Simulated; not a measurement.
# F2 on InP (110), part 2 of 3

Aim: for InP, adsorb F2 from several starts and take the binding apart.

DFT PBE+D3(BJ), scalar-relativistic, plane waves, PAW. Earlier steps stand in the parts before.

## (3) F2, tilted, over a bridge (In-In) site

The COD entry's cell or inner coordinates are ideal or old and differ from later refinements, so a difference from it is no clean test against experiment.

Input file input.yaml:

```yaml
crystal:
  lattice:
    - [8.3347933232, 0.0, 0.0]
    - [0.0, 5.8935888786, 0.0]
    - [0.0, 0.0, 23.0756966616]
  atoms:
    - { symbol: In, position: [0.25, 0.5, 0.3466850911] }
    - { symbol: In, position: [0.75, 0.5, 0.3466850911] }
    - { symbol: P, position: [0.5, 0.25, 0.3466850911] }
    - { symbol: P, position: [0.0, 0.25, 0.3466850911] }
    - { symbol: In, position: [0.5, 0.0553655809, 0.4465793368] }
    - { symbol: In, position: [0.0, 0.0553655809, 0.4465793368] }
    - { symbol: P, position: [0.75, 0.80262728, 0.4307962543] }
    - { symbol: P, position: [0.25, 0.80262728, 0.4307962543] }
    - { symbol: In, position: [0.75, 0.4877783544, 0.5078249775] }
    - { symbol: In, position: [0.25, 0.4877783544, 0.5078249775] }
    - { symbol: P, position: [0.0, 0.2815503275, 0.542218692] }
    - { symbol: P, position: [0.5, 0.2815503275, 0.542218692] }
    - { symbol: F, position: [0.0, 0.4877783544, 0.6288899647] }
    - { symbol: F, position: [-0.094425329, 0.3610182811, 0.6682517233] }
basis:
  ecutwfc: 420
kpoints:
  mp_grid: { grid: [2, 3, 1] }
hamiltonian:
  xc: pbe
  dispersion: d3bj
scf:
  occupations: { method: gaussian, width: 0.05 }
output:
  forces: true
  eigenvalues: true
  write_density: true
  write_potential: true
  elf: true
  volumetric_format: npy
relax:
  adjacent_minimum: "off"
  f_tol: 0.04
  max_steps: 100
  constraints: [{ sites: [0, 1, 2, 3] }]
efield:
  axis: 3
  dipole_correction: true
  ramp_width: 0.04
```

Command:

```
dft run input.yaml --threads 4 --pin off --max-ram 10240MiB --backend cpu --events-out ev --progress --plain --runs-dir out
```

What it wrote:

```text
Warning: RAYON_NUM_THREADS=4 ignored (pool sized by the plan → 4); use --threads N
[... 10 set-up lines as earlier in the session ...]
Crystal: 14 atoms, lattice volume = 1133.521 Å³
Basis set: ecut = 420 eV, 22089 PW (Γ), exchange–correlation on 120×80×320 points (8 copies of the dense FFT grid, shifted against one another)
Bands: 75, of which v1, the nominal top of the filled ones, is band 61 counted from 1 (60 counted from 0)
[... 2 set-up lines as earlier in the session ...]
k-points: 4 of 6 (time reversal used)
[... 10 set-up lines as earlier in the session ...]
SCF iter   1: F=—  HF=-39732.756797 eV  |F-HF|=—  |Δ(HF+E_count)|=         —  Δρ=4.67e-3  dr2=6.24e-1  ethr=1.77e-3  p=-0.479 e·Å  D=-7.64e-2 V/Å  ΔV_dip=1.76 eV  dr2_dipole=1.89e-1  V_vac-E_F(+/−)=6.01/4.25 eV  ⟨swp⟩=8.5  Hψ=1494  notcnv=0  defer=10
efield: sawtooth ramp at fractional position 0.9875 (placed from the atoms, in the widest stretch of the axis that holds none; the zero of the levels goes with the place), width 0.0400; the density the first Hamiltonian is built on has a dipole p = -0.479 e·Å; the dipole correction subtracts the counter field D = -7.64e-2 V/Å, which shifts the + side's vacuum level by +1.76 eV against the − side's; the planar-averaged density in the ramp window peaks in size at 6.9e-6 e/Å³
preconditioner: auto → Resta (q_TF=auto, 1.882 Å⁻¹)  ε∞=2.0  [insulator: Δε(μ)=0.677 eV  Ē_g=12.192 eV  σ=0.050 eV  W_gap=1.00  n_scr=126 (ndim 8)  ℏωp=12.0 eV  f_vac=0.643  D(μ)=0.00/eV (n_scr^D=0)  ε∞_Penn≈2.0  vacuum switching on, ρ_ref=1.1e-2 e/Å³]
SCF iter   2: F=—  HF=-39734.082649 eV  |F-HF|=—  |Δ(HF+E_count)|=    1.33e0  Δρ=4.76e-2  dr2=4.81e1  ethr=5.12e-4  p=-0.009 e·Å  D=-1.49e-3 V/Å  ΔV_dip=0.03 eV  dr2_dipole=1.34e1  V_vac-E_F(+/−)=5.24/5.21 eV  ⟨swp⟩=4.0  Hψ=658  notcnv=0  defer=29  recentre
preconditioner: auto → LDOS  [insulator: Δε(μ)=0.080 eV  Ē_g=12.256 eV  σ=0.050 eV  W_gap=0.55  n_scr=126 (ndim 8)  ℏωp=12.0 eV  f_vac=0.643  D(μ)=11.43/eV (n_scr^D=52)  ε∞_Penn≈2.0  β→1.0]
SCF iter   3: F=—  HF=-39732.738843 eV  |F-HF|=—  |Δ(HF+E_count)|=    1.34e0  Δρ=4.50e-3  dr2=5.28e-1  ethr=5.12e-4  p=-0.455 e·Å  D=-7.27e-2 V/Å  ΔV_dip=1.68 eV  dr2_dipole=1.53e-1  V_vac-E_F(+/−)=5.94/4.27 eV  ⟨swp⟩=3.8  Hψ=649  notcnv=0  defer=18
SCF iter   4: F=—  HF=-39732.689129 eV  |F-HF|=—  |Δ(HF+E_count)|=   4.97e-2  Δρ=3.45e-3  dr2=3.02e-1  ethr=4.33e-4  p=-0.398 e·Å  D=-6.36e-2 V/Å  ΔV_dip=1.47 eV  dr2_dipole=8.90e-2  V_vac-E_F(+/−)=5.76/4.30 eV  ⟨swp⟩=1.5  Hψ=350  notcnv=0  defer=19
SCF iter   5: F=—  HF=-39732.645696 eV  |F-HF|=—  |Δ(HF+E_count)|=   4.34e-2  Δρ=1.72e-3  dr2=5.90e-2  ethr=2.47e-4  p=-0.313 e·Å  D=-5.00e-2 V/Å  ΔV_dip=1.15 eV  dr2_dipole=1.62e-2  V_vac-E_F(+/−)=5.62/4.46 eV  ⟨swp⟩=2.8  Hψ=312  notcnv=0  defer=24
SCF iter   6: F=—  HF=-39732.638517 eV  |F-HF|=—  |Δ(HF+E_count)|=   7.18e-3  Δρ=5.67e-4  dr2=4.70e-3  ethr=4.83e-5  p=-0.281 e·Å  D=-4.49e-2 V/Å  ΔV_dip=1.04 eV  dr2_dipole=1.01e-3  V_vac-E_F(+/−)=5.58/4.54 eV  ⟨swp⟩=2.8  Hψ=385  notcnv=0  defer=23
SCF iter   7: F=—  HF=-39732.637739 eV  |F-HF|=—  |Δ(HF+E_count)|=   7.78e-4  Δρ=2.58e-4  dr2=1.07e-3  ethr=3.85e-6  p=-0.276 e·Å  D=-4.41e-2 V/Å  ΔV_dip=1.02 eV  dr2_dipole=1.77e-4  V_vac-E_F(+/−)=5.58/4.56 eV  ⟨swp⟩=2.0  Hψ=347  notcnv=0  defer=23
SCF iter   8: F=—  HF=-39732.637764 eV  |F-HF|=—  |Δ(HF+E_count)|=   2.45e-5  Δρ=6.64e-5  dr2=5.21e-5  ethr=8.77e-7  p=-0.275 e·Å  D=-4.39e-2 V/Å  ΔV_dip=1.01 eV  dr2_dipole=6.01e-6  V_vac-E_F(+/−)=5.58/4.57 eV  ⟨swp⟩=2.0  Hψ=291  notcnv=0  defer=23
SCF iter   9: F=-39732.637833 eV  HF=-39732.637792 eV  |F-HF|=4.07e-5  |Δ(HF+E_count)|=   2.82e-5  Δρ=3.25e-5  dr2=1.00e-5  ethr=3.28e-8  p=-0.274 e·Å  D=-4.38e-2 V/Å  ΔV_dip=1.01 eV  dr2_dipole=1.14e-7  V_vac-E_F(+/−)=5.58/4.57 eV  ⟨swp⟩=25.5  Hψ=3509  notcnv=0
SCF 1 converged in 9 iterations: F = -39732.637833 eV  dr2 = 1.00e-5
relax step   1: F+E_penalty+E_count = -39732.63783265 eV  Δ(F+E_penalty+E_count) = +0.000e0 eV  max|allowed force component| = 2.264e0 eV/Å  Δτ_max = 0.0000 Å  (9 SCF iters, dr2 threshold 4.00e-5 eV, accepted)
[... from here on, the SCF cycles and remarks between the steps are left out ...]
relax step   2: F+E_penalty+E_count = -39732.91127460 eV  Δ(F+E_penalty+E_count) = -2.734e-1 eV  max|allowed force component| = 1.335e0 eV/Å  Δτ_max = 0.1946 Å  (11 SCF iters, dr2 threshold 1.00e-4 eV, accepted)
relax step   3: F+E_penalty+E_count = -39733.05677933 eV  Δ(F+E_penalty+E_count) = -1.455e-1 eV  max|allowed force component| = 6.649e-1 eV/Å  Δτ_max = 0.1913 Å  (12 SCF iters, dr2 threshold 1.00e-4 eV, accepted)
relax step   4: F+E_penalty+E_count = -39733.20165622 eV  Δ(F+E_penalty+E_count) = -1.449e-1 eV  max|allowed force component| = 5.384e-1 eV/Å  Δτ_max = 0.1955 Å  (11 SCF iters, dr2 threshold 1.00e-4 eV, accepted)
relax step   5: F+E_penalty+E_count = -39733.40260162 eV  Δ(F+E_penalty+E_count) = -2.009e-1 eV  max|allowed force component| = 7.302e-1 eV/Å  Δτ_max = 0.1944 Å  (10 SCF iters, dr2 threshold 7.19e-5 eV, accepted)
relax step   6: F+E_penalty+E_count = -39733.59438679 eV  Δ(F+E_penalty+E_count) = -1.918e-1 eV  max|allowed force component| = 7.213e-1 eV/Å  Δτ_max = 0.1945 Å  (8 SCF iters, dr2 threshold 1.00e-4 eV, accepted)
relax step   7: F+E_penalty+E_count = -39733.83462975 eV  Δ(F+E_penalty+E_count) = -2.402e-1 eV  max|allowed force component| = 1.014e0 eV/Å  Δτ_max = 0.1940 Å  (12 SCF iters, dr2 threshold 1.00e-4 eV, accepted)
relax step   8: F+E_penalty+E_count = -39734.14196017 eV  Δ(F+E_penalty+E_count) = -3.073e-1 eV  max|allowed force component| = 1.253e0 eV/Å  Δτ_max = 0.1949 Å  (15 SCF iters, dr2 threshold 1.00e-4 eV, accepted)
relax step   9: F+E_penalty+E_count = -39734.40911943 eV  Δ(F+E_penalty+E_count) = -2.672e-1 eV  max|allowed force component| = 1.348e0 eV/Å  Δτ_max = 0.1946 Å  (21 SCF iters, dr2 threshold 1.00e-4 eV, accepted)
relax step  10: F+E_penalty+E_count = -39734.66714868 eV  Δ(F+E_penalty+E_count) = -2.580e-1 eV  max|allowed force component| = 5.668e-1 eV/Å  Δτ_max = 0.1947 Å  (13 SCF iters, dr2 threshold 1.00e-4 eV, accepted)
relax step  11: F+E_penalty+E_count = -39734.85844562 eV  Δ(F+E_penalty+E_count) = -1.913e-1 eV  max|allowed force component| = 5.775e-1 eV/Å  Δτ_max = 0.2000 Å  (14 SCF iters, dr2 threshold 5.68e-5 eV, accepted)
relax step  12: F+E_penalty+E_count = -39735.04491091 eV  Δ(F+E_penalty+E_count) = -1.865e-1 eV  max|allowed force component| = 1.566e0 eV/Å  Δτ_max = 0.1979 Å  (13 SCF iters, dr2 threshold 5.89e-5 eV, accepted)
relax step  13: F+E_penalty+E_count = -39735.27615363 eV  Δ(F+E_penalty+E_count) = -2.312e-1 eV  max|allowed force component| = 9.561e-1 eV/Å  Δτ_max = 0.1948 Å  (12 SCF iters, dr2 threshold 1.00e-4 eV, accepted)
relax step  14: F+E_penalty+E_count = -39735.51368289 eV  Δ(F+E_penalty+E_count) = -2.375e-1 eV  max|allowed force component| = 6.629e-1 eV/Å  Δτ_max = 0.1986 Å  (17 SCF iters, dr2 threshold 1.00e-4 eV, accepted)
relax step  15: F+E_penalty+E_count = -39735.74725857 eV  Δ(F+E_penalty+E_count) = -2.336e-1 eV  max|allowed force component| = 9.069e-1 eV/Å  Δτ_max = 0.1949 Å  (15 SCF iters, dr2 threshold 1.00e-4 eV, accepted)
relax step  16: F+E_penalty+E_count = -39736.03256578 eV  Δ(F+E_penalty+E_count) = -2.853e-1 eV  max|allowed force component| = 1.239e0 eV/Å  Δτ_max = 0.2000 Å  (17 SCF iters, dr2 threshold 1.00e-4 eV, accepted)
relax step  17: F+E_penalty+E_count = -39736.39488313 eV  Δ(F+E_penalty+E_count) = -3.623e-1 eV  max|allowed force component| = 1.621e0 eV/Å  Δτ_max = 0.1953 Å  (17 SCF iters, dr2 threshold 1.00e-4 eV, accepted)
relax step  18: F+E_penalty+E_count = -39736.87613455 eV  Δ(F+E_penalty+E_count) = -4.813e-1 eV  max|allowed force component| = 2.020e0 eV/Å  Δτ_max = 0.1972 Å  (6 SCF iters, dr2 threshold 1.00e-4 eV, accepted)
relax step  19: F+E_penalty+E_count = -39737.45877567 eV  Δ(F+E_penalty+E_count) = -5.826e-1 eV  max|allowed force component| = 2.143e0 eV/Å  Δτ_max = 0.1997 Å  (7 SCF iters, dr2 threshold 1.00e-4 eV, accepted)
relax step  20: F+E_penalty+E_count = -39738.05826873 eV  Δ(F+E_penalty+E_count) = -5.995e-1 eV  max|allowed force component| = 1.492e0 eV/Å  Δτ_max = 0.1940 Å  (7 SCF iters, dr2 threshold 1.00e-4 eV, accepted)
relax step  21: F+E_penalty+E_count = -39738.25519807 eV  Δ(F+E_penalty+E_count) = -1.969e-1 eV  max|allowed force component| = 1.420e0 eV/Å  Δτ_max = 0.1948 Å  (6 SCF iters, dr2 threshold 1.00e-4 eV, accepted)
relax step  22: F+E_penalty+E_count = -39738.46068949 eV  Δ(F+E_penalty+E_count) = -2.055e-1 eV  max|allowed force component| = 3.602e-1 eV/Å  Δτ_max = 0.1949 Å  (6 SCF iters, dr2 threshold 1.00e-4 eV, accepted)
relax step  23: F+E_penalty+E_count = -39738.56795324 eV  Δ(F+E_penalty+E_count) = -1.073e-1 eV  max|allowed force component| = 2.861e-1 eV/Å  Δτ_max = 0.1977 Å  (7 SCF iters, dr2 threshold 8.34e-6 eV, accepted)
relax step  24: F+E_penalty+E_count = -39738.64845113 eV  Δ(F+E_penalty+E_count) = -8.050e-2 eV  max|allowed force component| = 2.928e-1 eV/Å  Δτ_max = 0.1949 Å  (7 SCF iters, dr2 threshold 5.26e-6 eV, accepted)
relax step  25: F+E_penalty+E_count = -39738.71279351 eV  Δ(F+E_penalty+E_count) = -6.434e-2 eV  max|allowed force component| = 2.695e-1 eV/Å  Δτ_max = 0.1953 Å  (6 SCF iters, dr2 threshold 5.41e-5 eV, accepted)
relax step  26: F+E_penalty+E_count = -39738.76772325 eV  Δ(F+E_penalty+E_count) = -5.493e-2 eV  max|allowed force component| = 2.288e-1 eV/Å  Δτ_max = 0.2000 Å  (6 SCF iters, dr2 threshold 6.15e-5 eV, accepted)
relax step  27: F+E_penalty+E_count = -39738.81380637 eV  Δ(F+E_penalty+E_count) = -4.608e-2 eV  max|allowed force component| = 2.207e-1 eV/Å  Δτ_max = 0.1969 Å  (6 SCF iters, dr2 threshold 3.77e-5 eV, accepted)
relax step  28: F+E_penalty+E_count = -39738.85210652 eV  Δ(F+E_penalty+E_count) = -3.830e-2 eV  max|allowed force component| = 1.714e-1 eV/Å  Δτ_max = 0.2000 Å  (6 SCF iters, dr2 threshold 3.51e-5 eV, accepted)
relax step  29: F+E_penalty+E_count = -39738.88111228 eV  Δ(F+E_penalty+E_count) = -2.901e-2 eV  max|allowed force component| = 1.227e-1 eV/Å  Δτ_max = 0.2000 Å  (6 SCF iters, dr2 threshold 1.77e-5 eV, accepted)
relax step  30: F+E_penalty+E_count = -39738.89754924 eV  Δ(F+E_penalty+E_count) = -1.644e-2 eV  max|allowed force component| = 1.365e-1 eV/Å  Δτ_max = 0.1945 Å  (7 SCF iters, dr2 threshold 7.72e-6 eV, accepted)
relax step  31: F+E_penalty+E_count = -39738.90204398 eV  Δ(F+E_penalty+E_count) = -4.495e-3 eV  max|allowed force component| = 4.090e-1 eV/Å  Δτ_max = 0.1785 Å  (7 SCF iters, dr2 threshold 9.55e-6 eV, accepted)
relax step  32: F+E_penalty+E_count = -39738.90576956 eV  Δ(F+E_penalty+E_count) = -3.726e-3 eV  max|allowed force component| = 7.703e-2 eV/Å  Δτ_max = 0.0459 Å  (5 SCF iters, dr2 threshold 1.00e-4 eV, accepted)
relax step  33: F+E_penalty+E_count = -39738.90735866 eV  Δ(F+E_penalty+E_count) = -1.589e-3 eV  max|allowed force component| = 2.637e-2 eV/Å  Δτ_max = 0.0462 Å  (8 SCF iters, accepted)
relax step  34: F+E_penalty+E_count = -39738.90727030 eV  Δ(F+E_penalty+E_count) = +8.836e-5 eV  max|allowed force component| = 4.029e-2 eV/Å  Δτ_max = 0.0400 Å  (8 SCF iters, rejected (line search))
relax step  35: F+E_penalty+E_count = -39738.90786317 eV  Δ(F+E_penalty+E_count) = -5.045e-4 eV  max|allowed force component| = 6.431e-3 eV/Å  Δτ_max = 0.0179 Å  (7 SCF iters, accepted)
WARN: The output density's exchange-correlation potential varies sharply where the density is thin. Do not read a vacuum level from v_tot or v_xc, or from such a field of the output density. On a cell that repeats whose density bears no net charge and no dipole along the vacuum's axis use v_es (v_loc + v_h of the components); under efield.dipole_correction with no amplitude use v_es + v_field, which holds any external_charges[].barrier, or the levels of the report's work_function block, which leave it out; under a non-zero efield.amplitude the vacuum is tilted and has no level; on a cell that repeats and bears such a dipole with no correction it is tilted too, and efield.dipole_correction with no amplitude gives each side of its ramp a level where efield: is served; in a cell that repeats whose density bears a net charge (total_charge, or a fill off its count) it is curved and has none; of a slab under crystal.periodic whose density bears no net charge use v_es, which has a level on each side, short of where the two are joined; of another it falls or rises all the way out and has none; of a slab beside external_charges read slab_vacuum_level instead, which it has where they leave it neutral. The grid or the basis barely resolves most such structure, and the values can differ between equally converged runs; as a rule a tighter scf.convergence.dr2_threshold does not remove it. Where the density itself ripples (under the LDA too) a higher basis.ecutwfc lessens it. The files hold the spikes' plane waves up to the density's cutoff. Files: v_tot_of_output_density and the like, and their columns of v_z.tsv (output.write_potential); v_xc_of_output_density and the like, and their columns of v_comp_z.tsv (output.write_potential_components). Measured: with its Gaussian average of σ = 0.25 Å subtracted twice, the exchange-correlation potential is over 0.1 eV at 204 of the grid points where the equally averaged density (valence and model cores) is under 1e-3 e/Å³, and 0.547 eV at the most among them, at an averaged density of 9.6e-4 e/Å³. The input density's (outcome.potential() and, of a run that writes arrays, v_tot and v_xc) is over 0.1 eV, so measured, at 202 points of its own thin density, 0.547 eV at the most. See output.write_potential in the manual, Limitations
SCF converged after 7 iterations
Free energy (F): -39738.907863 eV
Harris-Foulkes:  -39738.907863 eV  (|F-HF|=4.84e-9)
Internal energy: -39738.907863 eV  (E = F + TS)
E sigma→0 (E₀):  -39738.907863 eV
Fermi energy:    -1.622575 eV
Dipole field:    D = -0.060118 V/Å  (p = -0.376593 e·Å, saw-weighted, corrected)
Work function:   Φ+ = 5.6448 eV   Φ− = 4.2575 eV
Levels:          The Fermi level and band energies are counted from a zero that moves with the ramp; work functions are not
--- Per-component energies (eV) ---
  E_band       = -1433.388869
  E_kinetic    = 2278.051615
  E_local      = -63649.356294  (includes V_loc(G=0)·N_el)
  E_nonlocal   = 2553.663400
  E_hartree    = 30272.275517
  E_xc         = -1811.393867
  E_vxc        = -1152.599092  (∫ρ·V_xc dr)
  E_paw        = -28747.196114  (= ΣΔE_a)
  E_vpaw       = -1998.455273  (= ΣTr[D̂ρ^β])
  E_aug_tail   = 0.004276  (compensation charges beyond the density's cutoff)
  E_efield     = 0.011320  (sawtooth field / dipole correction)
  E_vefield    = -9.252210  (∫n·V_field dr)
  E_ewald      = 19367.488247
  E_disp       = -2.455964  (pairwise vdW)
  E_smearing   = -0.000000  (= −TS)
  E_closure    = -0.000000  (closes the sum)
  Σ components = -39738.907863   (vs F -39738.907863, Δ=0.00e0)
--- Forces (eV/Å), atoms counted from 1 ---
  atom   1  In     0.09789029    -0.44211964     0.93833408
  atom   2  In    -0.11469565    -0.49741161     0.94729407
  atom   3  P      0.01077007     0.43680557    -0.98275145
  atom   4  P      0.01075170     0.50147858    -0.90588015
  atom   5  In    -0.00207786     0.00228547     0.00025881
  atom   6  In    -0.00040272     0.00188284     0.00070892
  atom   7  P     -0.00206007    -0.00076056     0.00416373
  atom   8  P      0.00144428     0.00157919     0.00155514
  atom   9  In     0.00324093     0.00121984    -0.00643053
  atom  10  In    -0.00164036    -0.00288129     0.00279769
  atom  11  P      0.00025601     0.00289226     0.00208390
  atom  12  P     -0.00213910     0.00044673     0.00060308
  atom  13  F      0.00036664    -0.00253153    -0.00218743
  atom  14  F     -0.00171905    -0.00286151    -0.00059456
  max |Σ_I F_I| component: 4.47e-5 eV/Å
--- Band table (eV) ---
  k-point 0: bands = ["-27.0564", "-23.4502", "-16.4947", "-16.4190", "-16.4007", "-16.3596", "-16.3502", "-16.3408", "-16.3209", "-16.3146", "-16.3019", "-16.2872", "-16.2567", "-16.1948", "-16.1825", "-16.1450", "-16.1336", "-16.1116", "-16.0860", "-16.0738", "-16.0212", "-16.0089", "-15.9695", "-15.9667", "-15.9627", "-15.9051", "-15.9027", "-15.8530", "-15.8041", "-15.7189", "-15.7000", "-15.6209", "-12.8750", "-12.1422", "-11.4842", "-11.3449", "-10.9338", "-10.8108", "-8.5346", "-8.0335", "-7.9151", "-7.1188", "-7.0431", "-6.7514", "-6.6619", "-5.9382", "-4.8478", "-4.7228", "-4.6310", "-4.5370", "-4.4182", "-4.0579", "-3.9237", "-3.6542", "-3.5401", "-3.5058", "-3.0983", "-2.6585", "-2.4893", "-2.4058", "-2.0162", "-1.2290", "-1.0006", "-0.2044", "0.0264", "0.2566", "0.8328", "0.8622", "1.1275", "1.2085", "1.3880", "1.5329", "2.0802", "2.4374", "2.5910"]
[... 3 lines left out ...]
--- Relaxed structure (35 steps of the walk, 34 accepted, 0 SCFs on fresh bases) ---
  F+E_penalty+E_count = -39738.90786317 eV   max|allowed force component| = 6.431e-3 eV/Å
  atoms:
    - { symbol: In, position: [0.24999999999999997, 0.5, 0.3466850911] }
    - { symbol: In, position: [0.7499999999999999, 0.5, 0.3466850911] }
    - { symbol: P, position: [0.49999999999999994, 0.25, 0.3466850911] }
    - { symbol: P, position: [0.0, 0.25, 0.3466850911] }
    - { symbol: In, position: [0.5079544404188051, 0.07195319930619891, 0.4477815003260995] }
    - { symbol: In, position: [-0.0025965854906832707, 0.03175254926635188, 0.4425966434027532] }
    - { symbol: P, position: [0.7445000558493242, 0.7971793274805071, 0.42891055502183995] }
    - { symbol: P, position: [0.25917854959399483, 0.8090265020188769, 0.4298783733612377] }
    - { symbol: In, position: [0.7269764688326432, 0.5486751757161177, 0.5219573307245235] }
    - { symbol: In, position: [0.2763947847168892, 0.5071615189994564, 0.5078028827527657] }
    - { symbol: P, position: [0.00038237719986428706, 0.32388689111327923, 0.5256765196102043] }
    - { symbol: P, position: [0.5019645435757479, 0.2739685904837554, 0.5466212477729476] }
    - { symbol: F, position: [0.018669727515601343, 0.1961986133820079, 0.5876346911772629] }
    - { symbol: F, position: [-0.24613478760967555, 0.8221290550680774, 0.5734409679292592] }
```

Run time: 2.6 min. Hardware: 4 threads of AMD EPYC 9R45 (Zen 5), shared host; peak memory 1.8 GiB.

The steps of the relaxation:

```csv
step,energy from step 1 (eV/cell),largest force component (eV/Å)
1,0.0000,2.2637
2,-0.2734,1.3354
3,-0.4189,0.6649
4,-0.5638,0.5384
5,-0.7648,0.7302
6,-0.9566,0.7213
7,-1.1968,1.0140
8,-1.5041,1.2529
9,-1.7713,1.3484
10,-2.0293,0.5668
11,-2.2206,0.5775
12,-2.4071,1.5665
13,-2.6383,0.9561
14,-2.8758,0.6629
15,-3.1094,0.9069
16,-3.3947,1.2394
17,-3.7571,1.6213
18,-4.2383,2.0200
19,-4.8209,2.1433
20,-5.4204,1.4924
21,-5.6174,1.4203
22,-5.8229,0.3602
23,-5.9301,0.2861
24,-6.0106,0.2928
25,-6.0750,0.2695
26,-6.1299,0.2288
27,-6.1760,0.2207
28,-6.2143,0.1714
29,-6.2433,0.1227
30,-6.2597,0.1365
31,-6.2642,0.4090
32,-6.2679,0.0770
33,-6.2695,0.0264
34,-6.2694,0.0403
35,-6.2700,0.0064
```

Step 1 is the start. Step 34 was tried and not accepted.

From the log: gap on the mesh 0.79 eV; ionisation potential 6.04 eV (top face), 4.65 eV (bottom face); electron affinity 5.25 eV (top face), 3.86 eV (bottom face); dipole along +c -0.377 e·Å per cell.

Density in a lattice plane of the grid's cell (edges 5.89 and 23.08 Å, at 0.745 of the third edge), which holds In and P and F.

Values in e/Å³, 12 rows by 6 columns:
```
0.00 0.00 0.00 0.00 0.00 0.00
0.00 0.00 0.00 0.00 0.00 0.00
0.00 0.00 0.00 0.00 0.00 0.00
0.00 0.00 0.00 0.00 0.00 0.00
0.13 0.01 0.03 0.07 0.35 9.58
0.03 0.02 0.13 3.23 0.85 0.09
0.23 0.03 0.03 0.10 0.65 0.34
0.01 0.03 0.41 8.50 0.39 0.03
0.00 0.00 0.00 0.01 0.00 0.00
0.00 0.00 0.00 0.00 0.00 0.00
0.00 0.00 0.00 0.00 0.00 0.00
0.00 0.00 0.00 0.00 0.00 0.00
```
Columns run along the first of these edges and rows up along the second, over one cell in 6 and 12 even steps from the bottom left corner. Atoms in the plane (fractional): In at (0.50, 0.35), P at (0.80, 0.43), F at (0.82, 0.57).

ELF in the same plane.

Values, 12 rows by 6 columns:
```
0.00 0.00 0.00 0.00 0.00 0.00
0.00 0.00 0.00 0.00 0.00 0.00
0.00 0.00 0.00 0.00 0.00 0.00
0.00 0.00 0.00 0.00 0.01 0.02
0.44 0.01 0.09 0.14 0.51 0.68
0.03 0.02 0.22 0.14 0.24 0.13
0.67 0.04 0.05 0.20 0.84 0.08
0.01 0.05 0.25 0.01 0.25 0.20
0.00 0.01 0.03 0.10 0.06 0.00
0.00 0.00 0.00 0.00 0.00 0.00
0.00 0.00 0.00 0.00 0.00 0.00
0.00 0.00 0.00 0.00 0.00 0.00
```
Columns run along the first of these edges and rows up along the second, over one cell in 6 and 12 even steps from the bottom left corner. Atoms in the plane (fractional): In at (0.50, 0.35), P at (0.80, 0.43), F at (0.82, 0.57).

Both are smooth fields of the valence electrons: close to the nuclei they are not physical.

Maxima of ELF outside the ion cores: 0.96 beside P, off the lines to its neighbours, 0.9 Å from P; 0.95 on the P–In line, 0.9 Å from P; 0.94 in the shell around P, 0.8 Å from P.

[end of part 2 of 3]
